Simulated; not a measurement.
Program: an electronic-structure code.

input.yaml

```yaml
accuracy: low
crystal:
  lattice:
    - [-6.144537, -3.062091, -3.071511]
    - [6.144537, -3.062091, -3.071511]
    - [0.0, -6.124182, 6.143021]
  atoms:
    - { symbol: Pb, position: [0.7612605, 0.2612605, 0.4887395] }
    - { symbol: Pb, position: [0.2612605, 0.2612605, 0.2387395] }
    - { symbol: F, position: [0.6308095, 0.3955825, 0.229333] }
    - { symbol: F, position: [0.1530535, 0.3882805, 0.486804] }
    - { symbol: F, position: [0.8955825, 0.6308095, 0.479333] }
    - { symbol: F, position: [0.8882805, 0.1530535, 0.236804] }
    - { symbol: Pb, position: [0.7612605, 0.2612605, 0.9887395] }
    - { symbol: Pb, position: [0.2612605, 0.2612605, 0.7387395] }
    - { symbol: F, position: [0.6308095, 0.3955825, 0.729333] }
    - { symbol: F, position: [0.1530535, 0.3882805, 0.986804] }
    - { symbol: F, position: [0.8955825, 0.6308095, 0.979333] }
    - { symbol: F, position: [0.8882805, 0.1530535, 0.736804] }
    - { symbol: Pb, position: [0.2612605, 0.7612605, 0.4887395] }
    - { symbol: Pb, position: [0.7612605, 0.7612605, 0.2387395] }
    - { symbol: F, position: [0.1308095, 0.8955825, 0.229333] }
    - { symbol: F, position: [0.6530535, 0.8882805, 0.486804] }
    - { symbol: F, position: [0.3955825, 0.1308095, 0.479333] }
    - { symbol: F, position: [0.3882805, 0.6530535, 0.236804] }
    - { symbol: Pb, position: [0.2612605, 0.7612605, 0.9887395] }
    - { symbol: Pb, position: [0.7612605, 0.7612605, 0.7387395] }
    - { symbol: F, position: [0.6530535, 0.8882805, 0.986804] }
    - { symbol: F, position: [0.3955825, 0.1308095, 0.979333] }
    - { symbol: F, position: [0.3882805, 0.6530535, 0.736804] }
basis:
  ecutwfc: 420.0
kpoints:
  mp_grid: { grid: [1, 1, 1] }
hamiltonian:
  xc: pbe
  dispersion: d3bj
scf:
  occupations: { method: fermi_dirac, width: 0.05 }
  lower_state_search: "off"
md:
  timestep: 2
  n_steps: 400
  ensemble: npt_langevin
  temperature: 500.0
  initial_velocities: maxwell_boltzmann
  seed: 814575
  friction: 0.02
  pressure: 5.0
  fix_cell: [angles]
```

Launched with:

```bash
$ dft run input.yaml --threads 1 --pin off --max-ram 3072MiB --backend cpu --events-out ev --progress --plain --runs-dir out
```

**Question.** What happens?

**Answer.** The input was rejected before any iteration.

```
Error: invalid value for `md.fix_cell`: [angles] moves the lengths of a cell of three orthogonal vectors, or of a hexagonal pair and its axis, to one part in 10,000 — type the conventional cell (crystal.reduce_to_primitive: false), its vectors to more digits where they are rounded, or move the angles too (md.fix_cell: [])
```

Timing: the PBE-D3(BJ) dynamics run behind this (23 atoms in its input) lasted 0.07 s of wall time on one thread of Arm Neoverse V1, with a peak memory of 0.092 GiB. The host was shared, so the time is rough. The program was a development build.
